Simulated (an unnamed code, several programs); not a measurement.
An 8-atom cell of GaCuSeS (I2_12_12_1) from a materials database, relaxed with PBE in the unnamed code (plane waves, PAW): the symmetry is I2_12_12_1 (No. 24, orthorhombic); conventional cell a = 5.494 Å, b = 5.532 Å, c = 10.969 Å, 20.84 Å³ an atom. Around Ga lie 2 S at 2.35 Å and 2 Se at 2.44 Å; around Cu lie 2 S at 2.30 Å and 2 Se at 2.45 Å; around Se lie 2 Ga at 2.44 Å and 2 Cu at 2.45 Å; around S lie 2 Cu at 2.30 Å and 2 Ga at 2.35 Å. The cell was then scaled with its shape and fractional coordinates held, which makes it stiffer than a relaxed compression. Spin-unpolarised throughout; all numbers are computed.

```csv
V (Å³/atom),E (meV/atom)
19.585,17.91
20.835,0.00
21.460,3.77
22.085,14.21
```

Q: Pass a cubic E = c₀ + c₁u + c₂u² + c₃u³, with u = V − 20.991 Å³, through these points.

A: c₀ = 0.24, c₁ = +3.110, c₂ = 9.844, c₃ = -0.9284 (meV and Å³).

Q: Where is the minimum, and what bulk modulus follows?

A: dE/du = 0 at u = -0.155, so V₀ = 20.84 Å³. B = V₀ d²E/dV² = 20.84 × (2c₂ + 6c₃u) = 20.84 × 20.549 = 428 meV/Å³, and 1 meV/Å³ is 0.16022 GPa: 69 GPa. A third-order Birch-Murnaghan fit to all five points gives 20.83 Å³ and 68 GPa.

Q: Predict the energy and the pressure at the withheld volume, 20.210 Å³.

A: With u = -0.781: E ≈ 4.26 meV and P = −dE/dV ≈ +2.24 GPa. The run gives 4.21 meV and, from its stress, +2.22 GPa.

Time and hardware: 5 of the runs behind this (PBE single point; inputs of 8 atoms) took 25 to 28 s of wall time each (median 26 s), on 2 threads of Arm Neoverse V1. Launch command: `dft run input.yaml --threads 2 --pin off --max-ram 3686MiB --backend cpu --events-out ev --progress --plain --runs-dir out`. The hosts were shared, so the times are rough. The unnamed code was a development build.
